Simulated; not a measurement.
# Cu on a CoSi₂(111) slab cut from the Fm-3m phase: a probe moved over the surface at fixed height

How does the energy of Cu on a CoSi₂(111) slab cut from the Fm-3m phase (6 atoms of substrate and one adsorbate in a 1 × 1 cell) change over two coordinates at once? A grid of runs gives the map.

Computed with an electronic-structure code (DFT PBE+D3(BJ), scalar-relativistic, plane waves, PAW, unless a step's input says otherwise).

3 further runs of the same task are left out: 1 for a known fault of the program, 2 set aside as unsound or not needed.

### Step 1. The starting structure

The structure is cubic, space group Fm-3m (No. 225). Conventional cell: a = 5.305 Å, b = 5.305 Å, c = 5.305 Å, α = 90.00°, β = 90.00°, γ = 90.00°. Around Co (site symmetry m-3m) lie 8 Si at 2.30 Å. Si (site symmetry -43m) is surrounded by 4 Co at 2.30 Å.

Coordinates:

```
CELL_PARAMETERS angstrom
0.00000 2.65232 2.65232
2.65232 0.00000 2.65232
2.65232 2.65232 0.00000
ATOMIC_POSITIONS crystal
Co 0.00000 0.00000 0.00000
Si 0.25000 0.25000 0.25000
Si 0.75000 0.75000 0.75000
```

It is the result of an earlier relaxation at this level (volume 12.44 Å³/atom; gap on the mesh: none (metal)).

### Step 2. Plan of the scan

Atoms count from 1 in the order of the input.

Cu is moved over the surface cell at a fixed height above a rigid substrate; the origin of the map has the adsorbate above Si6; the height is held at 3.10 Å.

- position of Cu7 along the first surface vector, from above Si6: 6 values from 0.000 to 0.833, periodic
- position of Cu7 along the second surface vector, from above Si6: 6 values from 0.000 to 0.833, periodic

Nothing else is relaxed. Points are written as (first, second).

The two vectors of the plane (Å): (3.751, 0.000, 0.000); (-1.875, 3.248, 0.000).

Of the runs on the grid, 8 are shown in the steps below; the others differ only in the two coordinates.

### Step 3. The run at (0/6, 0/6) of the map's two axes

A dipole layer in the vacuum cancels the field that periodic copies would set up if the slab's two faces differ.

input.yaml

```yaml
crystal:
  lattice:
    - [3.7509472838, 0.0, 0.0]
    - [-1.8754736419, 3.2484156361, 0.0]
    - [0.0, 0.0, 21.9234027988]
  atoms:
    - { symbol: Si, position: [0.0, 0.0, 0.1824534283] }
    - { symbol: Co, position: [0.6666666667, 0.3333333333, 0.2173777015] }
    - { symbol: Si, position: [0.3333333333, 0.6666666667, 0.2523019746] }
    - { symbol: Si, position: [0.6666666667, 0.3333333333, 0.3209237326] }
    - { symbol: Co, position: [0.3333333333, 0.6666666667, 0.3578303649] }
    - { symbol: Si, position: [0.0, 0.0, 0.3887810153] }
    - { symbol: Cu, position: [0.0, 0.0, 0.5301824222] }
basis:
  ecutwfc: 420
kpoints:
  mp_grid: { grid: [9, 9, 1] }
hamiltonian:
  xc: pbe
  pseudopotentials: { kind: paw, paw: { folder: soft_1 } }
  dispersion: d3bj
scf:
  occupations: { method: gaussian, width: 0.1 }
output:
  forces: true
  eigenvalues: true
efield:
  axis: 3
  dipole_correction: true
  ramp_width: 0.04
```

Started as:

```sh
> dft run input.yaml --threads 1 --pin off --max-ram 3072MiB --backend cpu --events-out ev --progress --plain --runs-dir out
```

Standard output (excerpt; [...] marks lines left out):

```text
Warning: RAYON_NUM_THREADS=1 ignored (pool sized by the plan → 1); use --threads N
[...]
Pseudopotentials: kind: paw
Pseudopotential: Si, paw, valence charge 4, recommended cutoff 420 eV (normal), <dir>
Pseudopotential: Co, paw, valence charge 17, recommended cutoff 420 eV (normal), <dir>
Pseudopotential: Cu, paw, valence charge 19, recommended cutoff 420 eV (normal), <dir>
Functional definition: PBE
[...]
Crystal: 7 atoms, lattice volume = 267.129 Å³
Basis set: ecut = 420 eV, 5245 PW (Γ), exchange–correlation on 54×54×300 points (8 copies of the dense FFT grid, shifted against one another)
Bands: 42, of which v1, the nominal top of the filled ones, is band 35 counted from 1 (34 counted from 0)
Symmetry: 6 space group operations
[...]
E sigma→0 (E₀):  -19421.265932 eV
Entropy (-TS):   -0.020566 eV (-2.938 meV/atom)
Fermi energy:    1.227175 eV
Dipole field:    D = 0.012436 V/Å  (p = 0.018359 e·Å, saw-weighted, corrected)
Work function:   Φ+ = 4.6555 eV   Φ− = 4.9281 eV
Levels:          The Fermi level and band energies are counted from a zero that moves with the ramp; work functions are not
[...]
--- Forces (eV/Å), atoms counted from 1 ---
  atom   1  Si     0.00000000    -0.00000000     0.40197075
  atom   2  Co     0.00000000    -0.00000000    -0.48949636
  atom   3  Si     0.00000000    -0.00000000     0.16901541
  atom   4  Si    -0.00000000     0.00000000     0.12411455
  atom   5  Co    -0.00000000     0.00000000     0.06769203
  atom   6  Si     0.00000000     0.00000000     0.54127781
  atom   7  Cu     0.00000000     0.00000000    -0.81457966
[...]
--- Band table (eV; the first three rows and the last of 12) ---
[...]
```

Run time: 18 s. Hardware: 1 thread of Arm Neoverse V2, shared host; peak memory 0.47 GiB.

This gives work function 4.66 eV (top face), 4.93 eV (bottom face); dipole along +c 0.018 e·Å per cell.

### Step 4. The run at (0/6, 2/6) of the map's two axes

input.yaml: that of step 3 with these lines changed.

```diff
@@ -12,3 +12,3 @@
     - { symbol: Si, position: [0.0, 0.0, 0.3887810153] }
-    - { symbol: Cu, position: [0.0, 0.0, 0.5301824222] }
+    - { symbol: Cu, position: [0.0, 0.3333333333, 0.5301824222] }
 basis:
```

Started as:

```sh
> dft run input.yaml --threads 1 --pin off --max-ram 3072MiB --backend cpu --events-out ev --progress --plain --runs-dir out
```

Standard output:

```text
Warning: RAYON_NUM_THREADS=1 ignored (pool sized by the plan → 1); use --threads N
Engine: dft, aarch64-unknown-linux-gnu
Pseudopotentials: kind: paw
Pseudopotential: Si, paw, valence charge 4, recommended cutoff 420 eV (normal), <dir>
Pseudopotential: Co, paw, valence charge 17, recommended cutoff 420 eV (normal), <dir>
Pseudopotential: Cu, paw, valence charge 19, recommended cutoff 420 eV (normal), <dir>
Functional definition: PBE
  parameter kappa = 0.804
  parameter beta = 0.06672455060314922
  exchange = pbe_x(kappa = kappa, mu = beta*pi^2/3)
  correlation = pbe_c(beta = beta)
Crystal: 7 atoms, lattice volume = 267.129 Å³
Basis set: ecut = 420 eV, 5245 PW (Γ), exchange–correlation on 54×54×300 points (8 copies of the dense FFT grid, shifted against one another)
Bands: 42, of which v1, the nominal top of the filled ones, is band 35 counted from 1 (34 counted from 0)
Symmetry: 1 space group operations
Space group: P1 (ITA 1), of the structure as read, at distance tolerance 6.4e-5 Å
k-points: 41 of 81 (time reversal used)
Non-local potential: Si, projectors of the file, l = 0: 2, l = 1: 2, l = 2: 1
Non-local potential: Co, projectors of the file, l = 0: 3, l = 1: 2, l = 2: 3, l = 3: 1
Non-local potential: Cu, projectors of the file, l = 0: 3, l = 1: 2, l = 2: 3, l = 3: 1
PAW form: soft (Blöchl's): semilocal exchange-correlation on the pseudo side does not see the compensation charge
PAW one-centre angular grid: Si, 110 points (default); XC on 64 Gauss nodes
PAW one-centre angular grid: Co, 590 points (default); XC on 64 Gauss nodes
PAW one-centre angular grid: Cu, 590 points (default); XC on 64 Gauss nodes
Initial density: superposition of atomic densities (neutral atoms: chi_scale 0, normalization atom)
Initial wavefunctions: pseudopotential atomic-orbital guess
Functional: x = pbe(κ = 0.804, μ = 0.2195149727645171), c = pbe(β = 0.06672455060314922)
SCF iter   1: F=—  HF=-19436.640363 eV  |F-HF|=—  |Δ(HF+E_count)|=         —  Δρ=4.31e-1  dr2=1.25e3  ethr=3.10e-3  p=-0.000 e·Å  D=-8.32e-8 V/Å  ΔV_dip=0.00 eV  dr2_dipole=4.07e2  V_vac-E_F(+/−)=5.16/5.16 eV  ⟨swp⟩=10.8  Hψ=9237  notcnv=0
efield: sawtooth ramp at fractional position 0.8363 (placed from the atoms, in the widest stretch of the axis that holds none; the zero of the levels goes with the place), width 0.0400; the density the first Hamiltonian is built on has a dipole p = -0.000 e·Å; the dipole correction subtracts the counter field D = -8.32e-8 V/Å, which shifts the + side's vacuum level by +0.00 eV against the − side's; the planar-averaged density in the ramp window peaks in size at 1.1e-5 e/Å³
preconditioner: auto → LDOS  [metal: Δε(μ)=0.001 eV  Ē_g=6.747 eV  σ=0.100 eV  W_gap=0.00  n_scr=56 (ndim 8)  ℏωp=15.2 eV  f_vac=0.504  D(μ)=28.05/eV (n_scr^D=396)  β→1.0]
SCF iter   2: F=—  HF=-19432.578643 eV  |F-HF|=—  |Δ(HF+E_count)|=    4.06e0  Δρ=3.22e-1  dr2=2.81e2  ethr=3.10e-3  p=-0.013 e·Å  D=-8.70e-3 V/Å  ΔV_dip=0.19 eV  dr2_dipole=2.34e1  V_vac-E_F(+/−)=2.65/2.46 eV  ⟨swp⟩=8.5  Hψ=5429  notcnv=0  defer=13
SCF iter   3: F=—  HF=-19429.685986 eV  |F-HF|=—  |Δ(HF+E_count)|=    2.89e0  Δρ=2.49e-1  dr2=1.73e2  ethr=3.10e-3  p=0.001 e·Å  D=4.12e-4 V/Å  ΔV_dip=-0.01 eV  dr2_dipole=2.10e1  V_vac-E_F(+/−)=3.41/3.42 eV  ⟨swp⟩=4.6  Hψ=4916  notcnv=0  defer=61
SCF iter   4: F=—  HF=-19423.259018 eV  |F-HF|=—  |Δ(HF+E_count)|=    6.43e0  Δρ=9.34e-2  dr2=4.62e1  ethr=3.10e-3  p=0.113 e·Å  D=7.67e-2 V/Å  ΔV_dip=-1.68 eV  dr2_dipole=1.66e1  V_vac-E_F(+/−)=3.74/5.42 eV  ⟨swp⟩=5.3  Hψ=4316  notcnv=0  defer=66
SCF iter   5: F=—  HF=-19422.847156 eV  |F-HF|=—  |Δ(HF+E_count)|=   4.12e-1  Δρ=6.11e-2  dr2=2.11e1  ethr=3.10e-3  p=0.088 e·Å  D=5.97e-2 V/Å  ΔV_dip=-1.31 eV  dr2_dipole=8.43e0  V_vac-E_F(+/−)=4.63/5.94 eV  ⟨swp⟩=4.1  Hψ=2817  notcnv=0  defer=75
SCF iter   6: F=—  HF=-19421.509604 eV  |F-HF|=—  |Δ(HF+E_count)|=    1.34e0  Δρ=2.88e-2  dr2=1.73e0  ethr=3.10e-3  p=0.019 e·Å  D=1.26e-2 V/Å  ΔV_dip=-0.28 eV  dr2_dipole=3.20e-2  V_vac-E_F(+/−)=5.35/5.63 eV  ⟨swp⟩=4.4  Hψ=3078  notcnv=0  defer=72
SCF iter   7: F=—  HF=-19422.483141 eV  |F-HF|=—  |Δ(HF+E_count)|=   9.74e-1  Δρ=1.37e-1  dr2=9.26e1  ethr=2.50e-3  p=-0.001 e·Å  D=-3.40e-4 V/Å  ΔV_dip=0.01 eV  dr2_dipole=2.56e1  V_vac-E_F(+/−)=4.54/4.53 eV  ⟨swp⟩=3.6  Hψ=3928  notcnv=0  defer=84  recentre
SCF iter   8: F=—  HF=-19421.865764 eV  |F-HF|=—  |Δ(HF+E_count)|=   6.17e-1  Δρ=4.22e-2  dr2=9.34e0  ethr=2.50e-3  p=0.031 e·Å  D=2.07e-2 V/Å  ΔV_dip=-0.45 eV  dr2_dipole=2.63e0  V_vac-E_F(+/−)=4.57/5.02 eV  ⟨swp⟩=4.6  Hψ=5089  notcnv=0  defer=63
SCF iter   9: F=—  HF=-19421.331640 eV  |F-HF|=—  |Δ(HF+E_count)|=   5.34e-1  Δρ=2.00e-2  dr2=1.12e0  ethr=2.50e-3  p=0.009 e·Å  D=5.84e-3 V/Å  ΔV_dip=-0.13 eV  dr2_dipole=1.54e-1  V_vac-E_F(+/−)=4.97/5.10 eV  ⟨swp⟩=3.3  Hψ=2874  notcnv=0  defer=67
SCF iter  10: F=—  HF=-19421.202865 eV  |F-HF|=—  |Δ(HF+E_count)|=   1.29e-1  Δρ=2.58e-3  dr2=3.57e-2  ethr=1.63e-3  p=0.010 e·Å  D=6.60e-3 V/Å  ΔV_dip=-0.14 eV  dr2_dipole=4.32e-3  V_vac-E_F(+/−)=4.82/4.96 eV  ⟨swp⟩=2.0  Hψ=2647  notcnv=0  defer=67
SCF iter  11: F=—  HF=-19421.203998 eV  |F-HF|=—  |Δ(HF+E_count)|=   1.13e-3  Δρ=3.16e-3  dr2=6.07e-2  ethr=5.17e-5  p=0.012 e·Å  D=8.37e-3 V/Å  ΔV_dip=-0.18 eV  dr2_dipole=2.01e-2  V_vac-E_F(+/−)=4.77/4.95 eV  ⟨swp⟩=2.2  Hψ=2117  notcnv=0  defer=66
SCF iter  12: F=—  HF=-19421.203004 eV  |F-HF|=—  |Δ(HF+E_count)|=   9.94e-4  Δρ=1.06e-3  dr2=4.52e-3  ethr=5.17e-5  p=0.015 e·Å  D=1.05e-2 V/Å  ΔV_dip=-0.23 eV  dr2_dipole=1.04e-3  V_vac-E_F(+/−)=4.72/4.95 eV  ⟨swp⟩=2.0  Hψ=2400  notcnv=0  defer=67
SCF iter  13: F=—  HF=-19421.203261 eV  |F-HF|=—  |Δ(HF+E_count)|=   2.57e-4  Δρ=1.24e-3  dr2=5.88e-3  ethr=6.55e-6  p=0.016 e·Å  D=1.08e-2 V/Å  ΔV_dip=-0.24 eV  dr2_dipole=1.38e-3  V_vac-E_F(+/−)=4.72/4.95 eV  ⟨swp⟩=1.2  Hψ=1684  notcnv=0  defer=67
SCF iter  14: F=—  HF=-19421.203505 eV  |F-HF|=—  |Δ(HF+E_count)|=   2.44e-4  Δρ=1.51e-3  dr2=9.51e-3  ethr=6.55e-6  p=0.016 e·Å  D=1.11e-2 V/Å  ΔV_dip=-0.24 eV  dr2_dipole=2.37e-3  V_vac-E_F(+/−)=4.71/4.96 eV  ⟨swp⟩=1.1  Hψ=1656  notcnv=0  defer=67
SCF iter  15: F=—  HF=-19421.202851 eV  |F-HF|=—  |Δ(HF+E_count)|=   6.55e-4  Δρ=4.44e-4  dr2=6.86e-4  ethr=6.55e-6  p=0.017 e·Å  D=1.12e-2 V/Å  ΔV_dip=-0.25 eV  dr2_dipole=1.63e-4  V_vac-E_F(+/−)=4.70/4.94 eV  ⟨swp⟩=2.0  Hψ=1994  notcnv=0  defer=67
SCF iter  16: F=—  HF=-19421.202812 eV  |F-HF|=—  |Δ(HF+E_count)|=   3.88e-5  Δρ=2.15e-5  dr2=1.55e-6  ethr=9.94e-7  p=0.017 e·Å  D=1.12e-2 V/Å  ΔV_dip=-0.25 eV  dr2_dipole=3.80e-7  V_vac-E_F(+/−)=4.70/4.95 eV  ⟨swp⟩=2.0  Hψ=2421  notcnv=0  defer=67
SCF iter  17: F=—  HF=-19421.202814 eV  |F-HF|=—  |Δ(HF+E_count)|=   2.13e-6  Δρ=1.96e-5  dr2=9.94e-7  ethr=2.25e-9  p=0.017 e·Å  D=1.12e-2 V/Å  ΔV_dip=-0.25 eV  dr2_dipole=1.81e-7  V_vac-E_F(+/−)=4.70/4.95 eV  ⟨swp⟩=2.9  Hψ=3002  notcnv=0  defer=67
SCF iter  18: F=—  HF=-19421.202814 eV  |F-HF|=—  |Δ(HF+E_count)|=   1.42e-7  Δρ=7.29e-6  dr2=1.46e-7  ethr=1.44e-9  p=0.017 e·Å  D=1.12e-2 V/Å  ΔV_dip=-0.25 eV  dr2_dipole=5.62e-9  V_vac-E_F(+/−)=4.70/4.95 eV  ⟨swp⟩=2.0  Hψ=1937  notcnv=0  defer=67
SCF iter  19: F=-19421.202814 eV  HF=-19421.202814 eV  |F-HF|=9.65e-9  |Δ(HF+E_count)|=   2.01e-8  Δρ=2.04e-6  dr2=1.43e-8  ethr=1.45e-10  p=0.017 e·Å  D=1.13e-2 V/Å  ΔV_dip=-0.25 eV  dr2_dipole=1.30e-9  V_vac-E_F(+/−)=4.70/4.95 eV  ⟨swp⟩=18.8  Hψ=9122  notcnv=0
SCF 1 converged in 19 iterations: F = -19421.202814 eV  dr2 = 1.43e-8
SCF converged after 19 iterations
Free energy (F): -19421.202814 eV
Harris-Foulkes:  -19421.202814 eV  (|F-HF|=9.65e-9)
Internal energy: -19421.180774 eV  (E = F + TS)
E sigma→0 (E₀):  -19421.191794 eV
Entropy (-TS):   -0.022040 eV (-3.149 meV/atom)
Fermi energy:    1.212381 eV
Dipole field:    D = 0.011296 V/Å  (p = 0.016676 e·Å, saw-weighted, corrected)
Work function:   Φ+ = 4.6997 eV   Φ− = 4.9474 eV
Levels:          The Fermi level and band energies are counted from a zero that moves with the ramp; work functions are not
--- Per-component energies (eV) ---
  E_band       = -1757.885884
  E_kinetic    = 1017.664968
  E_local      = -56066.484264  (includes V_loc(G=0)·N_el)
  E_nonlocal   = 1871.206535
  E_hartree    = 26915.175459
  E_xc         = -478.081518
  E_vxc        = -515.794799  (∫ρ·V_xc dr)
  E_paw        = -7023.940225  (= ΣΔE_a)
  E_vpaw       = -1894.880421  (= ΣTr[D̂ρ^β])
  E_aug_tail   = 0.001041  (compensation charges beyond the density's cutoff)
  E_efield     = 0.000094  (sawtooth field / dipole correction)
  E_vefield    = 0.038845  (∫n·V_field dr)
  E_ewald      = 14345.458349
  E_disp       = -2.181213  (pairwise vdW)
  E_smearing   = -0.022040  (= −TS)
  E_closure    = 0.000000  (closes the sum)
  Σ components = -19421.202814   (vs F -19421.202814, Δ=0.00e0)
--- Forces (eV/Å), atoms counted from 1 ---
  atom   1  Si    -0.00213721     0.00364895     0.39433056
  atom   2  Co    -0.00541118     0.00204522    -0.54049234
  atom   3  Si     0.00016940    -0.00283118     0.18661997
  atom   4  Si    -0.00236670    -0.01035686     0.03173270
  atom   5  Co    -0.01528099    -0.03267304     0.24819341
  atom   6  Si    -0.05950559     0.07414637     0.37743879
  atom   7  Cu     0.08453321    -0.03397952    -0.69787104
  max |Σ_I F_I| component: 4.80e-5 eV/Å
--- Band table (eV; the first three rows and the last of 41) ---
  k-point 0: bands = ["-109.5181", "-93.4398", "-93.4353", "-66.9669", "-66.9459", "-66.9138", "-56.7991", "-56.7892", "-56.7776", "-56.7741", "-56.7081", "-56.6921", "-11.3686", "-9.3439", "-5.9885", "-2.6357", "-2.6303", "-2.6192", "-2.3545", "-2.3540", "-1.7201", "-0.6093", "-0.6076", "-0.5900", "-0.2993", "-0.2955", "0.1206", "0.1744", "0.1787", "0.3048", "0.3209", "0.4456", "2.1819", "2.1854", "3.2335", "3.6861", "4.1015", "4.1060", "4.2964", "4.7731", "5.2542", "5.2550"]
  k-point 1: bands = ["-109.5181", "-93.4398", "-93.4353", "-66.9669", "-66.9459", "-66.9138", "-56.7994", "-56.7893", "-56.7779", "-56.7742", "-56.7081", "-56.6920", "-11.2004", "-9.1760", "-5.8978", "-3.2634", "-2.6199", "-2.6046", "-2.2376", "-2.1964", "-1.6278", "-0.8354", "-0.7045", "-0.4594", "-0.2628", "-0.2366", "0.0139", "0.1640", "0.1979", "0.2779", "0.3170", "0.4543", "1.4631", "1.8084", "2.8877", "3.3081", "3.5009", "3.6590", "4.2792", "4.8452", "5.1949", "5.7877"]
  k-point 2: bands = ["-109.5181", "-93.4398", "-93.4353", "-66.9670", "-66.9459", "-66.9138", "-56.8001", "-56.7895", "-56.7786", "-56.7744", "-56.7080", "-56.6920", "-10.7015", "-8.6832", "-5.7005", "-4.2390", "-3.1826", "-2.5716", "-1.9289", "-1.9084", "-1.6293", "-1.1181", "-0.8582", "-0.3812", "-0.2355", "-0.1966", "0.0239", "0.1635", "0.2207", "0.2571", "0.3075", "0.4943", "0.8421", "1.1242", "1.2053", "2.3607", "3.1794", "3.4065", "4.5642", "4.8330", "5.6110", "5.7942"]
  k-point 40: bands = ["-109.5181", "-93.4397", "-93.4352", "-66.9670", "-66.9461", "-66.9138", "-56.7999", "-56.7911", "-56.7790", "-56.7755", "-56.7079", "-56.6919", "-9.2671", "-7.3898", "-6.5361", "-5.3229", "-4.0106", "-3.0690", "-2.4936", "-1.6095", "-1.1767", "-1.1266", "-0.8458", "-0.6054", "-0.3150", "-0.2343", "-0.1628", "0.0217", "0.1569", "0.2430", "0.2683", "0.2958", "0.4329", "0.5983", "0.7600", "1.6985", "2.5328", "3.2444", "3.9511", "4.8997", "5.1723", "5.7789"]
```

Run time: 65 s. Hardware: 1 thread of Arm Neoverse V2, shared host; peak memory 0.63 GiB.

From the log: work function 4.70 eV (top face), 4.95 eV (bottom face); dipole along +c 0.017 e·Å per cell.

### Step 5. Changing settings: dr2_threshold 1.0e-11, mixing.algorithm anderson, mixing.beta 0.2, mixing.ndim 2, ecutwfc left out

input.yaml: that of step 4 with these lines changed.

```diff
@@ -13,4 +13,2 @@
     - { symbol: Cu, position: [0.0, 0.3333333333, 0.5301824222] }
-basis:
-  ecutwfc: 420
 kpoints:
@@ -23,2 +21,4 @@
   occupations: { method: gaussian, width: 0.1 }
+  convergence: { dr2_threshold: 1.0e-11 }
+  mixing: { algorithm: anderson, beta: 0.2, ndim: 2 }
 output:
```

Started as:

```sh
> dft run input.yaml --threads 1 --pin off --max-ram 3072MiB --backend cpu --events-out ev --progress --plain --runs-dir out
```

Standard output (excerpt; [...] marks lines left out):

```text
Warning: RAYON_NUM_THREADS=1 ignored (pool sized by the plan → 1); use --threads N
[...]
Pseudopotentials: kind: paw
Pseudopotential: Si, paw, valence charge 4, recommended cutoff 420 eV (normal), <dir>
Pseudopotential: Co, paw, valence charge 17, recommended cutoff 420 eV (normal), <dir>
Pseudopotential: Cu, paw, valence charge 19, recommended cutoff 420 eV (normal), <dir>
Functional definition: PBE
[...]
Crystal: 7 atoms, lattice volume = 267.129 Å³
[...]
--- Forces (eV/Å), atoms counted from 1 ---
  atom   1  Si    -0.00213756     0.00364853     0.39430950
  atom   2  Co    -0.00541083     0.00204488    -0.54046495
  atom   3  Si     0.00016962    -0.00283052     0.18664686
  atom   4  Si    -0.00236677    -0.01035632     0.03175141
  atom   5  Co    -0.01528122    -0.03267440     0.24820311
  atom   6  Si    -0.05950506     0.07414621     0.37742133
  atom   7  Cu     0.08453183    -0.03397837    -0.69786828
[...]
--- Band table (eV; the first three rows and the last of 41) ---
[...]
```

It took 2.1 min on 1 thread of Arm Neoverse V2, shared host; peak memory 0.62 GiB.

| run | ending | energy change | gap (eV) | force (eV/Å) | cycles | time |
| --- | --- | --- | --- | --- | --- | --- |
| step 4 | converged | 0 | 0.00 | 0.70 | 19 | 65 s |
| variant | converged | 0.0 meV/atom | 0.00 | 0.70 | 58 | 2.1 min |

With the changed convergence setting and mixing the energy agrees within 0.5 meV/atom. Cost: 58 SCF cycles against 19, 2.1 min against 65 s.

[end of part 1 of 3]
